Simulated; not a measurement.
# BP: a trial structure relaxed

The task: take a trial cell of BP to zero force and stress.

Program: an electronic-structure code. Level of theory: DFT PBE, scalar-relativistic, plane waves, PAW. These are calculated values, not measurements.

**1. The starting structure**

The structure is cubic, space group Pm-3m (No. 221). The conventional cell has a = 3.799 Å, b = 3.799 Å, c = 3.799 Å, α = 90.00°, β = 90.00°, γ = 90.00°. Around B (site symmetry 4/mmm) lie 4 P at 1.90 Å. P (site symmetry 4/mmm) is surrounded by 4 B at 1.90 Å.

As a file:

```xyz
6
Lattice="3.7990 0.0000 0.0000 0.0000 3.7990 0.0000 0.0000 0.0000 3.7990" Properties=species:S:1:pos:R:3 pbc="T T T"
B     0.0000    1.8995    0.0000
B     0.0000    0.0000    1.8995
B     1.8995    0.0000    0.0000
P     1.8995    0.0000    1.8995
P     1.8995    1.8995    0.0000
P     0.0000    1.8995    1.8995
```

A structure generator made this guess: 4-connected net, two elements alternating (Pm-3m, No. 221). Its size is a rough estimate.

**2. Probe: one point on a coarse mesh**

input.yaml reads:

```yaml
crystal:
  lattice:
    - [3.799, 0.0, 0.0]
    - [0.0, 3.799, 0.0]
    - [0.0, 0.0, 3.799]
  atoms:
    - { symbol: B, position: [0.0, 0.5, 0.0] }
    - { symbol: B, position: [0.0, 0.0, 0.5] }
    - { symbol: B, position: [0.5, 0.0, 0.0] }
    - { symbol: P, position: [0.5, 0.0, 0.5] }
    - { symbol: P, position: [0.5, 0.5, 0.0] }
    - { symbol: P, position: [0.0, 0.5, 0.5] }
basis:
  ecutwfc: 420
kpoints:
  mp_grid: { grid: [4, 4, 4] }
hamiltonian:
  xc: pbe
scf:
  occupations: { method: gaussian, width: 0.1 }
  lower_state_search: "off"
output:
  forces: true
  stress: true
  eigenvalues: true
```

On the command line:

```sh
$ dft run input.yaml --threads 1 --pin off --max-ram 2048MiB --backend cpu --events-out ev --progress --plain --runs-dir out
```

Log, cut to the lines that bear on the results:

```text
Warning: RAYON_NUM_THREADS=1 ignored (pool sized by the plan → 1); use --threads N
[...]
Pseudopotentials: kind: paw
Pseudopotential: B, paw, valence charge 3, recommended cutoff 420 eV (normal), B.paw
Pseudopotential: P, paw, valence charge 5, recommended cutoff 420 eV (normal), P.paw
Functional definition: PBE
[...]
Crystal: 6 atoms, lattice volume = 54.829 Å³
Basis set: ecut = 420 eV, 1045 PW (Γ), exchange–correlation on 54×54×54 points (8 copies of the dense FFT grid, shifted against one another)
Bands: 18, of which v1, the nominal top of the filled ones, is band 12 counted from 1 (11 counted from 0)
Symmetry: 48 space group operations
Space group: Pm-3m (ITA 221), of the structure as read, at distance tolerance 3.8e-5 Å
[...]
--- Forces (eV/Å), atoms counted from 1 ---
  atom   1  B     -0.00000000     0.00000000     0.00000000
  atom   2  B     -0.00000000     0.00000000     0.00000000
  atom   3  B     -0.00000000    -0.00000000     0.00000000
  atom   4  P      0.00000000     0.00000000     0.00000000
  atom   5  P      0.00000000    -0.00000000     0.00000000
  atom   6  P      0.00000000     0.00000000     0.00000000
[...]
--- Stress (GPa, compression-positive) ---
       40.768096      -0.000000      -0.000000
       -0.000000      40.768096       0.000000
        0.000000       0.000000      40.768096
  P = ⅓ Tr σ = 40.7681 GPa (407.681 kbar)
--- Band table (eV; the first three rows and the last of 10) ---
  k-point 0: bands = ["-5.1522", "2.6363", "2.6363", "3.6974", "3.6974", "3.6974", "8.3962", "8.3962", "8.3962", "9.8302", "13.9696", "13.9696", "14.3460", "14.3460", "14.3460", "16.9159", "16.9159", "16.9159"]
[...]
```

Wall time 1.7 s (1 thread of Arm Neoverse V2, shared host); peak memory 0.27 GiB.

From the probe: pressure 40.8 GPa, largest force 0.00 eV/Å, gap on this mesh none (metal). A guess like this is first relaxed loosely on the coarse mesh.

[end of part 1 of 3]
